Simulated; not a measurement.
# SiGeNH (singlet): one geometry, many settings

What do other methods and options give for SiGeNH (singlet) at this geometry, and how long do they take?

Method: the settings change from run to run; program: unnamed code, Gaussian basis.

34 further runs of the same task are left out: 1 for a known fault of the program, 14 that didn't finish, 19 set aside as unsound or not needed. Runs told in other sessions of the task aren't counted.

## (1) The geometry

The geometry is a PBE0/def2-TZVP stationary point (not a proven minimum) of the parent state, kept for this charge and spin. No spin-orbit coupling is included. The filled d shell of Ge may be among the frozen orbitals whatever the setting's name suggests.

4 atoms, charge 0, spin multiplicity 1.

Atoms are counted from 1 here; the program's logs count them from 0.

Bond lengths: Ge1–N3 1.711 Å, Si2–N3 1.641 Å, Si2–H4 1.501 Å. Angles: N3–Si2–H4 119.0°, Ge1–N3–Si2 173.2°.

Geometry (Å):

```
Ge    0.0000    0.2611    2.3122
Si    0.0000    0.3774   -1.0320
N     0.0000    0.2214    0.6014
H     0.0000   -0.8599   -1.8816
```

## (2) NEVPT4(SD)(10,6)/STO-3G

in.yaml reads:

```yaml
crystal:
  periodic: [false, false, false]
  atoms:
    - {symbol: Ge, position_ang: [-0.000006, 0.261120, 2.312170]}
    - {symbol: Si, position_ang: [-0.000010, 0.377396, -1.032021]}
    - {symbol: N, position_ang: [0.000040, 0.221404, 0.601446]}
    - {symbol: H, position_ang: [-0.000024, -0.859920, -1.881595]}
basis:
  gaussian: {orbitals: STO-3G}
correlation: {method: fic_nevpt4_sd, electrons: valence, active_space: {window: {electrons: 10, orbitals: 6}}}
```

Launch:

```console
$ dft run in.yaml --threads 1 --pin off --events-out ev --progress --plain --max-ram 2393MiB
```

The program printed:

```text
Functional definition: HF
  name "HF"
  cite "Fock, Z. Phys. 61, 126 (1930) doi:10.1007/BF01340294"
  parent pbe
  exchange = exact_x
  correlation = 0
351 factors; integrals over basis functions are off by at most 2.6e-5 eV
mean field evaluation 1: about -65075.4170 eV, gradient 2.6e1 eV
mean field evaluation 2: about -65075.4521 eV, gradient 2.6e1 eV
mean field evaluation 4: about -65077.9483 eV, gradient 2.1e0 eV
mean field evaluation 8: about -65077.9881 eV, gradient 4.0e-2 eV
mean field evaluation 16: about -65071.9966 eV, gradient 9.7e0 eV
mean field evaluation 32: about -65077.9873 eV, gradient 1.5e-2 eV
mean field -65077.98731241 eV, -2391.5719222871 hartree, gradient 1.5e-6 eV, S^2 0.000000; 4 other end points of the search recorded, 0 dependent functions left out; unrestricted orbitals would lower it
reference -65077.98731241 eV, -2391.5719222871 hartree; 27, 27 occupied and 6, 6 virtual orbitals, 351 factors
state -65079.26815210 eV, -2391.6189922773 hartree
state -65079.26815210 eV, -2391.6189922773 hartree; corrected -65082.95417447 eV, -2391.7544511008 hartree
Total energy: -65082.95417447 eV, -2391.7544511008 hartree
```

Wall time 1.4 s (1 thread of Arm Neoverse V1, shared host).

From the report: 36 determinants; active occupations 2.00, 2.00, 2.00, 2.00, 1.83, 0.18.

## (3) MP2 on UHF/6-31G

Edit in.yaml of step 2 so:

```diff
@@ -8,3 +8,4 @@
 basis:
-  gaussian: {orbitals: STO-3G}
-correlation: {method: fic_nevpt4_sd, electrons: valence, active_space: {window: {electrons: 10, orbitals: 6}}}
+  gaussian: {orbitals: 6-31G}
+magnetization: {spin_polarized: true, initial_magnetization: 0}
+correlation: {method: mp2, electrons: outside_noble_gas}
```

Same command.

The program printed, shortened:

```text
Functional definition: HF
  name "HF"
  cite "Fock, Z. Phys. 61, 126 (1930) doi:10.1007/BF01340294"
  parent pbe
[...]
559 factors; integrals over basis functions are off by at most 2.0e-4 eV
[...]
mean field -65820.81379001 eV, -2418.8702918328 hartree, gradient 6.2e-6 eV, S^2 0.559182; 11 other end points of the search recorded, 0 dependent functions left out
20 core orbitals not correlated: weight in the atoms' cores, before any rotation towards them, 0.994 or more for the frozen orbitals, at most 0.005 for the correlated occupied ones
reference -65820.81379001 eV, -2418.8702918328 hartree; 7, 7 occupied and 26, 26 virtual orbitals, 559 factors
second order -5.37890578 eV of doubles, -0.00000000 eV of singles
Total energy: -65826.19269579 eV, -2419.0679629742 hartree
```

Run time: 5 s. Hardware: 1 thread of Arm Neoverse V1, shared host.

From the report: ⟨S²⟩ of the determinant 0.559 (pure singlet: 0.00). The determinant of MP2 (⟨S²⟩ 0.56) is far from a pure spin state, so its energy mixes those of several spin states; that is harmless only where they are near-degenerate.

## (4) MP2 on RHF/6-31G*

Edit in.yaml of step 3 so:

```diff
@@ -8,4 +8,7 @@
 basis:
-  gaussian: {orbitals: 6-31G}
-magnetization: {spin_polarized: true, initial_magnetization: 0}
+  gaussian: {orbitals: "6-31G*"}
+magnetization: {spin_polarized: false}
 correlation: {method: mp2, electrons: outside_noble_gas}
+accuracy: high
+scf: {lower_state_search: light}
+output: {forces: true}
```

The command is unchanged.

The program printed, shortened:

```text
Functional definition: HF
  name "HF"
  cite "Fock, Z. Phys. 61, 126 (1930) doi:10.1007/BF01340294"
  parent pbe
[...]
1272 factors; integrals over basis functions are off by at most 3.9e-9 eV
[...]
mean field -65823.41004277 eV, -2418.9657023620 hartree, gradient 9.8e-9 eV, S^2 0.000000; 5 other end points of the search recorded, 0 dependent functions left out; unrestricted orbitals would lower it
20 core orbitals not correlated: weight in the atoms' cores, before any rotation towards them, 0.997 or more for the frozen orbitals, at most 0.002 for the correlated occupied ones
reference -65823.41004277 eV, -2418.9657023620 hartree; 7, 7 occupied and 44, 44 virtual orbitals, 1272 factors
second order -8.63510901 eV of doubles, -0.00000000 eV of singles
[...]
Total energy: -65832.04515178 eV, -2419.2830367651 hartree
Atom 0 at    -0.000006     0.261120     2.312170 Å, force     0.000019     0.068996     0.093134 eV/Å
Atom 1 at    -0.000010     0.377396    -1.032021 Å, force    -0.000104     2.551459    -3.054359 eV/Å
Atom 2 at     0.000040     0.221404     0.601446 Å, force     0.000044    -1.496236     2.234845 eV/Å
Atom 3 at    -0.000024    -0.859920    -1.881595 Å, force     0.000040    -1.124219     0.726380 eV/Å
Dipole moment:    -0.000004    -0.248316     0.459242 e Å
```

It took 6.5 s on 1 thread of Arm Neoverse V1, shared host.

## (5) CCSD(T) on RHF/cc-pVDZ

Edit in.yaml of step 4 so:

```diff
@@ -8,7 +8,6 @@
 basis:
-  gaussian: {orbitals: "6-31G*"}
+  gaussian: {orbitals: cc-pVDZ}
 magnetization: {spin_polarized: false}
-correlation: {method: mp2, electrons: outside_noble_gas}
+correlation: {method: ccsd_t, electrons: outside_noble_gas}
 accuracy: high
-scf: {lower_state_search: light}
 output: {forces: true}
```

Launched as before.

The program printed, shortened:

```text
Functional definition: HF
  name "HF"
  cite "Fock, Z. Phys. 61, 126 (1930) doi:10.1007/BF01340294"
  parent pbe
[...]
1307 factors; integrals over basis functions are off by at most 4.4e-9 eV
[...]
mean field -65830.78569752 eV, -2419.2367526748 hartree, gradient 8.4e-8 eV, S^2 0.000000; 5 other end points of the search recorded, 0 dependent functions left out; unrestricted orbitals would lower it
20 core orbitals not correlated: weight in the atoms' cores, before any rotation towards them, 0.997 or more for the frozen orbitals, at most 0.002 for the correlated occupied ones
reference -65830.78569752 eV, -2419.2367526748 hartree; 7, 7 occupied and 37, 37 virtual orbitals, 1307 factors
second order -8.92346243 eV of doubles, -0.00000000 eV of singles
cycle   1  -8.91936806 eV  change    4.1e-3 eV  update   1.5e-1
[...]
cycle  25  -9.53973535 eV  change   6.3e-10 eV  update   1.6e-9
perturbative correction -0.48219732 eV, -0.0177204247 hartree
[...]
Total energy: -65840.80763020 eV, -2419.6050519074 hartree
Atom 0 at    -0.000006     0.261120     2.312170 Å, force     0.000007     0.084945     0.287599 eV/Å
Atom 1 at    -0.000010     0.377396    -1.032021 Å, force    -0.000119     2.651970    -3.322263 eV/Å
Atom 2 at     0.000040     0.221404     0.601446 Å, force     0.000077    -1.488547     2.498271 eV/Å
Atom 3 at    -0.000024    -0.859920    -1.881595 Å, force     0.000035    -1.248368     0.536392 eV/Å
Dipole moment:    -0.000005    -0.161667     0.517250 e Å
```

Wall time 12 s (1 thread of Arm Neoverse V1, shared host).

From the report: correlation -10.0219 eV; T1 0.029; largest double amplitude 0.06.

## (6) CCSDT(Q) on RHF/6-31G

Edit in.yaml of step 5 so:

```diff
@@ -8,6 +8,7 @@
 basis:
-  gaussian: {orbitals: cc-pVDZ}
+  gaussian: {orbitals: 6-31G}
 magnetization: {spin_polarized: false}
-correlation: {method: ccsd_t, electrons: outside_noble_gas}
-accuracy: high
+hamiltonian: {pseudopotentials: {relativity: scalar}}
+correlation: {method: ccsdt_q, electrons: outside_noble_gas, diis_vectors: 4}
+scf: {lower_state_search: off}
 output: {forces: true}
```

Launched as before.

The program printed, shortened:

```text
Functional definition: HF
  name "HF"
  cite "Fock, Z. Phys. 61, 126 (1930) doi:10.1007/BF01340294"
  parent pbe
[...]
973 factors; integrals over basis functions are off by at most 6.6e-8 eV
[...]
mean field -66309.10827644 eV, -2436.8147832312 hartree, gradient 1.3e-6 eV, S^2 0.000000; 0 other end points of the search recorded, 0 dependent functions left out; unrestricted orbitals would lower it
20 core orbitals not correlated: weight in the atoms' cores, before any rotation towards them, 0.993 or more for the frozen orbitals, at most 0.004 for the correlated occupied ones
reference -66309.10827644 eV, -2436.8147832312 hartree; 7, 7 occupied and 26, 26 virtual orbitals, 973 factors
second order -5.90241838 eV of doubles, -0.00000000 eV of singles
cycle   1  -5.68056597 eV  change    2.2e-1 eV  update   1.6e-1
[...]
cycle  20  -6.56489329 eV  change   -5.1e-8 eV  update   7.6e-7
perturbative correction -0.04302641 eV, -0.0015811912 hartree
[...]
Total energy: -66315.71619613 eV, -2437.0576198008 hartree
Relativity: scalar
Atom 0 at    -0.000006     0.261120     2.312170 Å, force     0.000014     0.091778     0.587906 eV/Å
Atom 1 at    -0.000010     0.377396    -1.032021 Å, force    -0.000131     3.096241    -4.020153 eV/Å
Atom 2 at     0.000040     0.221404     0.601446 Å, force     0.000085    -1.554359     3.209933 eV/Å
Atom 3 at    -0.000024    -0.859920    -1.881595 Å, force     0.000032    -1.633660     0.222314 eV/Å
Dipole moment:    -0.000008    -0.241546     0.488485 e Å
Checks for a lower state left out: starts, cluster_reference, orbital_swaps, neighbouring_geometries, increment
```

Wall time 97 s (1 thread of Arm Neoverse V1, shared host); peak memory 0.54 GiB.

From the report: correlation -6.6079 eV; T1 0.032; largest double amplitude 0.08.

## (7) All runs side by side

```
                                 level         correlated  functions  energy (eV)   time
               NEVPT4(SD)(10,6)/STO-3G            valence         33  -65082.9542  1.4 s
                      MP2 on UHF/6-31G  outside noble gas         53  -65826.1927    5 s
                     MP2 on RHF/6-31G*  outside noble gas         71  -65832.0452  6.5 s
                CCSD(T) on RHF/cc-pVDZ  outside noble gas         64  -65840.8076   12 s
CCSDT(Q) on RHF/6-31G (relativity set)  outside noble gas         53  -66315.7162   97 s
```

## (8) Outcome

```
quantity                                         value
    runs                                             5
quickest                NEVPT4(SD)(10,6)/STO-3G, 1.4 s
 slowest  CCSDT(Q) on RHF/6-31G (relativity set), 97 s
```

What this shows: CCSDT(Q) on RHF/6-31G (relativity set) took 68 times as long as NEVPT4(SD)(10,6)/STO-3G; the jobs differ in more than the method.
